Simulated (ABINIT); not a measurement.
# CdPbS2 (R-3m) in ABINIT: relaxation of cell and atoms with LDA

Aim: the relaxation of cell and atoms of CdPbS2 with LDA.

Program: ABINIT 10.8.3 (patched build). These are calculated values, not measurements. Logs are shortened: lines on timing, memory, paths and dates and some standing lists are left out, and cuts for length are marked. The log counts tension as positive stress, the text compression.

## (1) Starting point

It takes space group R-3m (No. 166, trigonal). Conventional cell: a = 4.079 Å, b = 4.079 Å, c = 19.868 Å, α = 90.00°, β = 90.00°, γ = 120.00°. Pb (site symmetry -3m) is surrounded by 6 S at 2.98 Å. Cd (site symmetry -3m) is surrounded by 6 S at 2.78 Å. Around S (site symmetry 3m) lie 3 Cd at 2.78 Å and 3 Pb at 2.98 Å.

The cell comes from a database or a generator and needn't be the stable form of this composition.

## (2) Relaxation of cell and atoms, LDA

The input, run.abi:

```
pp_dirpath "./"
pseudos "Pb.LDA_PW-JTH.xml, Cd.LDA_PW-JTH.xml, S.LDA_PW-JTH.xml"

acell 13.2824502387 13.2824502387 13.2824502388
rprim
     0.2901342905     0.1675091107     0.9422116489
    -0.2901342905     0.1675091107     0.9422116489
     0.0000000000    -0.3350182215     0.9422116489
ntypat 3
znucl 82 48 16
natom 4
typat 1 2 3 3
xred
     0.5000000000     0.5000000000     0.5000000000
     0.0000000000     0.0000000000     0.0000000000
     0.2587220000     0.2587220000     0.2587220000
     0.7412780000     0.7412780000     0.7412780000
chkprim 0
chksymtnons 0
tolsym 1.0e-6

ecut 22.0
pawecutdg 44.0

kptopt 1
ngkpt 5 5 5
nshiftk 1
shiftk 0.0 0.0 0.0

ixc 7

nband 23
occopt 3
tsmear 0.00183747

nstep 100
tolvrs 1.0e-9

iomode 3
prtwf 0
prtden 0
prteig 0
prtebands 0
enunit 2

ionmov 2
ntime 60
tolmxf 0.0005
optcell 2
dilatmx 1.08
ecutsm 0.5
```

Potentials or basis: JTH PAW LDA v2.0.

Command:

```
abinit run.abi > log 2>&1
```

run.abo:

```text
.Version 10.8.3 of ABINIT
 Symmetries : space group R-3 m (#166); Bravais hR (rhombohedral)
================================================================================
 Values of the parameters that define the memory need of the present run
     intxc =       0    ionmov =       2      iscf =      17    lmnmax =      18
     lnmax =       6     mgfft =      64  mpssoang =       3    mqgrid =    3001
     natom =       4  nloc_mem =       2    nspden =       1   nspinor =       1
    nsppol =       1      nsym =      12    n1xccc =       1    ntypat =       3
    occopt =       3   xclevel =       1
       mpw =        4010          nfft =      262144          nkpt =          19
 PAW method is used; the additional fine FFT grid is defined by:
   mgfftf=        90    nfftf =    729000
================================================================================
================================================================================

--------------------------------------------------------------------------------
------------- Echo of variables that govern the present computation ------------
--------------------------------------------------------------------------------
 -outvars: echo values of preprocessed input variables --------
            acell      1.3282450239E+01  1.3282450239E+01  1.3282450239E+01 Bohr
              amu      2.07200000E+02  1.12411000E+02  3.20660000E+01
          chkprim           0
      chksymtnons           0
          dilatmx      1.08000000E+00
             ecut      2.20000000E+01 Hartree
           ecutsm      5.00000000E-01 Hartree
           enunit           2
           ionmov           2
              ixc           7
         kptrlatt        5    0    0      0    5    0      0    0    5
          kptrlen      3.85369428E+01
            natom           4
            nband          23
            ngfft          64      64      64
          ngfftdg          90      90      90
             nkpt          19
            nstep         100
             nsym          12
            ntime          60
           ntypat           3
           occopt           3
          optcell           2
        pawecutdg      4.40000000E+01 Hartree
           prtden           0
        prtebands           0
           prteig           0
            prtwf           0
            rprim      2.9013429050E-01  1.6750911070E-01  9.4221164890E-01
                      -2.9013429050E-01  1.6750911070E-01  9.4221164890E-01
                       0.0000000000E+00 -3.3501822150E-01  9.4221164890E-01
          spgroup         166
           tolmxf      5.00000000E-04
           tolsym      1.00000000E-06
           tolvrs      1.00000000E-09
           tsmear      1.83747000E-03 Hartree
            typat      1  2  3  3
           useylm           1
[... 993 lines left out ...]
      occupation numbers for kpt#   1
   2.00000    2.00000    2.00000    2.00000    2.00000    2.00000    2.00000    2.00000
   2.00000    2.00000    2.00000    2.00000    2.00000    2.00000    2.00000    2.00000
   2.00000    2.00000    2.00000    0.00000    0.00000    0.00000    0.00000
 prteigrs : prtvol=0 or 1, do not print more k-points.

 Fermi (or HOMO) energy (eV) =   7.15775   Average Vxc (eV)= -10.27074
 Eigenvalues (   eV  ) for nkpt=  19  k points:
 kpt#   1, nband= 23, wtk=  0.00800, kpt=  0.0000  0.0000  0.0000 (reduced coord)
  -9.97810   -9.97810   -9.95714   -9.91534   -9.91534   -7.12661   -5.65592   -2.21063
  -1.74539   -1.74539   -1.40870   -1.40870   -1.00059    4.08928    4.76258    4.91565
   4.91565    5.60982    5.60982    8.24479    9.80419    9.80419   10.43359
 prteigrs : prtvol=0 or 1, do not print more k-points.

--- !EnergyTerms
iteration_state     : {dtset: 1, itime: 7, icycle: 1, }
comment             : Components of total free energy in Hartree
kinetic             :  2.68188761702443E+01
hartree             :  3.00637314876312E+01
xc                  : -1.30454170669840E+01
Ewald energy        : -1.05275654236729E+02
psp_core            :  3.37927664996430E+00
local_psp           : -9.94688746306104E+01
PAW spherical_terms :  2.76382560193992E+01
internal            : -1.29889805607085E+02
'-kT*entropy'       : -1.33610400423086E-07
total_energy        : -1.29889805740695E+02
total_energy_eV     : -3.53448167342549E+03
...

--- !EnergyTermsDC
iteration_state     : {dtset: 1, itime: 7, icycle: 1, }
comment             : '"Double-counting" decomposition of free energy'
band_energy         : -3.42894755362636E+00
Ewald energy        : -1.05275654236729E+02
psp_core            :  3.37927664996430E+00
xc_dc               : -2.89377672114763E+01
PAW spherical_terms :  4.37328642769245E+00
internal            : -1.29889805924175E+02
'-kT*entropy'       : -1.33610400423086E-07
total_energy_dc     : -1.29889806057786E+02
total_energy_dc_eV  : -3.53448168205397E+03
...

--- !EnergyTermsWithPAWCore
iteration_state     : {dtset: 1, itime: 7, icycle: 1, }
comment             : 'Components of total free energy, including PAW core contributions'
Total energy        : -2.72565966382840E+04
Total energy DC     : -2.72565966386011E+04
Total energy (eV)   : -7.41689778875254E+05
Total energy DC (eV): -7.41689778883882E+05
...

 rms coord change=  6.1314E-04   atom, delta coord (reduced):
     1        0.000000000000      0.000000000000      0.000000000000
     2        0.000000000000      0.000000000000     -0.000000000000
     3        0.000867107624      0.000867107624      0.000867107624
     4       -0.000867107624     -0.000867107624     -0.000867107624

 Cartesian components of stress tensor (hartree/bohr^3)
  sigma(1 1)= -2.88208491E-06  sigma(3 2)=  2.88281673E-13
  sigma(2 2)= -2.88208579E-06  sigma(3 1)=  0.00000000E+00
  sigma(3 3)= -2.67280427E-06  sigma(2 1)=  0.00000000E+00

-Cartesian components of stress tensor (GPa)         [Pressure=  8.2741E-02 GPa]
- sigma(1 1)= -8.47938656E-02  sigma(3 2)=  8.48153965E-09
- sigma(2 2)= -8.47938915E-02  sigma(3 1)=  0.00000000E+00
- sigma(3 3)= -7.86366166E-02  sigma(2 1)=  0.00000000E+00

== END DATASET(S) ==============================================================
================================================================================

 -outvars: echo values of variables after computation  --------
            acell      1.2908427319E+01  1.2908427319E+01  1.2908427320E+01 Bohr
           etotal     -1.2988980606E+02
            fcart     -3.7615819226E-37  8.3616615590E-21 -0.0000000000E+00
                      -3.7615819226E-37  8.3616615590E-21 -0.0000000000E+00
                       9.2547776917E-21  1.5972192137E-15  1.1315458772E-04
                      -9.2547776917E-21 -1.5972359370E-15 -1.1315458772E-04
            rprim      2.8997044226E-01  1.6741451288E-01  9.4227889899E-01
                      -2.8997044226E-01  1.6741451288E-01  9.4227889899E-01
                       0.0000000000E+00 -3.3482902585E-01  9.4227889897E-01
           strten     -2.8820849134E-06 -2.8820857917E-06 -2.6728042706E-06
                       2.8828167312E-13  0.0000000000E+00  0.0000000000E+00
           xangst     -1.1750094465E-16 -3.5018135833E-10  9.6548424520E+00
                       0.0000000000E+00  2.5392636494E-16 -7.1460189263E-16
                       1.8610690106E-16 -1.8180645947E-10  5.0125838727E+00
                       8.5002650653E-17 -5.1855575879E-10  1.4297101031E+01
             xred      5.0000000000E-01  5.0000000000E-01  5.0000000000E-01
                       0.0000000000E+00  0.0000000000E+00 -1.1102230246E-16
                       2.5958910762E-01  2.5958910762E-01  2.5958910762E-01
                       7.4041089238E-01  7.4041089238E-01  7.4041089238E-01
 Calculation completed.
```

Run time: 23 min. Hardware: 1 thread of Arm Neoverse V2, shared host; peak memory 0.37 GiB.

Results:

```
Free energy                                           : -3534.4817 eV
Relaxed volume                                        : 21.87 Å³/atom
Relaxed cell                                          : a = 6.831 Å, b = 6.831 Å, c = 6.831 Å, α = 33.71°, β = 33.71°, γ = 33.71°
Space group after relaxing (to 0.05 Å)                : R-3m (No. 166)
Energy gained by relaxing                             : 36.8 meV/atom
Ionic steps                                           : 7
Pressure after relaxing                               : 0.1 GPa
Largest force after relaxing                          : 0.006 eV/Å
Band gap on the k mesh                                : 1.04 eV, indirect (least direct gap 1.31 eV)
Valence electrons inside the program's atomic spheres : Pb 11.36; Cd 10.41; S 3.54
```

Forces in eV/Å, atoms in the order of the input:
```
Pb   0.000  0.000  0.000
Cd   0.000  0.000  0.000
S    0.000  0.000  0.006
S    0.000  0.000 -0.006
```

The path:
```tsv
step	energy change (eV)	largest force (eV/Å)	pressure (GPa)	volume (Å³)
1	0.0000	0.1053	-5.47	95.41
2	-0.0500	0.1058	-4.57	93.82
3	-0.1440	0.0875	0.81	86.69
4	-0.1462	0.0850	-0.06	87.64
5	-0.1463	0.0781	0.00	87.58
6	-0.1469	0.0299	0.13	87.42
7	-0.1470	0.0058	0.08	87.48
```

Final structure:
```yaml
crystal:
  lattice:
    - [1.98074, 1.14358, 6.43656]
    - [-1.98074, 1.14358, 6.43656]
    - [0.00000, -2.28717, 6.43656]
  atoms:
    - { symbol: Pb, position: [0.50000, 0.50000, 0.50000] }
    - { symbol: Cd, position: [0.00000, 0.00000, 0.00000] }
    - { symbol: S, position: [0.25959, 0.25959, 0.25959] }
    - { symbol: S, position: [0.74041, 0.74041, 0.74041] }
```

Caveat: spin-orbit coupling is left out, which as a rule narrows the gap of such compounds by several tenths of an eV; an odd mesh through Γ misses points on the zone boundary, where band edges often lie.
